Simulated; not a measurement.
Program: an electronic-structure code.

Input:

```yaml
accuracy: low
crystal:
  lattice:
    - [9.431046, 0.0, 0.0]
    - [0.0, 9.431046, 0.0]
    - [0.0, 0.0, 4.553792]
  atoms:
    - { symbol: Na, position: [0.12488957, 0.62593395, -4.0e-08] }
    - { symbol: Na, position: [0.87473909, 0.62762576, 0.50000001] }
    - { symbol: Na, position: [0.35667342, 0.64984092, 0.50000011] }
    - { symbol: Na, position: [0.83751458, 0.87036269, -1.3e-07] }
    - { symbol: Na, position: [0.39201877, 0.89837575, -3.0e-08] }
    - { symbol: Na, position: [0.62185298, 0.8889505, 0.50000002] }
    - { symbol: Na, position: [0.41327558, 0.1203159, 0.50000001] }
    - { symbol: Na, position: [0.14106863, 0.15016028, -1.3e-07] }
    - { symbol: Na, position: [0.64080921, 0.33021238, 0.50000012] }
    - { symbol: Na, position: [0.12632836, 0.37369124, 0.50000001] }
    - { symbol: Na, position: [0.84590126, 0.36236483, 3.0e-08] }
    - { symbol: Au, position: [0.61549978, 0.613061, 1.1e-07] }
    - { symbol: Au, position: [0.11553599, 0.88470155, 0.49999984] }
    - { symbol: Au, position: [0.88603252, 0.11564138, 0.49999993] }
    - { symbol: Au, position: [0.38321891, 0.38383374, 1.2e-07] }
    - { symbol: O, position: [0.3993157, 0.59957865, 1.4e-07] }
    - { symbol: O, position: [0.82127472, 0.61206392, 3.0e-08] }
    - { symbol: O, position: [0.11407009, 0.67887036, 0.49999994] }
    - { symbol: O, position: [0.61165104, 0.81363962, 4.0e-08] }
    - { symbol: O, position: [0.32165778, 0.88980409, 0.49999994] }
    - { symbol: O, position: [0.89905183, 0.89892665, 0.49999984] }
    - { symbol: O, position: [0.10129246, 0.10217929, 0.49999986] }
    - { symbol: O, position: [0.69195689, 0.10952564, 0.5] }
    - { symbol: O, position: [0.38154276, 0.18296948, 4.0e-08] }
    - { symbol: O, position: [0.887054, 0.32137188, 0.50000003] }
    - { symbol: O, position: [0.17667819, 0.39128491, 2.0e-08] }
    - { symbol: O, position: [0.5981312, 0.39897539, 1.4e-07] }
basis:
  ecutwfc: 420.0
kpoints:
  mp_grid: { grid: [1, 1, 2] }
hamiltonian:
  xc: pbesol
scf:
  occupations: { method: fermi_dirac, width: 0.05 }
  lower_state_search: "off"
  max_iter: 80
md:
  timestep: 1
  n_steps: 25
  ensemble: nvt_langevin
  temperature: 1920.0
  initial_velocities: maxwell_boltzmann
  seed: 954495
  temperature_schedule: [{ n_steps: 500, end_temperature: 100.0 }]
```

Run as:

```bash
$ dft run input.yaml --threads 1 --pin off --max-ram 3072MiB --backend cpu --events-out ev --progress --plain --runs-dir out
```

Question: What happens when this is run?

Answer: The input was rejected before any iteration.

```
Error: invalid value for `md.temperature_schedule`: takes 500 steps (the sum of its n_steps), more than the run's md.n_steps: 25 — raise that, or shorten the schedule
```

Run time: the PBEsol dynamics run behind this (27 atoms in its input) lasted 0.19 s of wall time on one thread of Arm Neoverse V1. The host was shared, so the time is rough. The program was a development build.
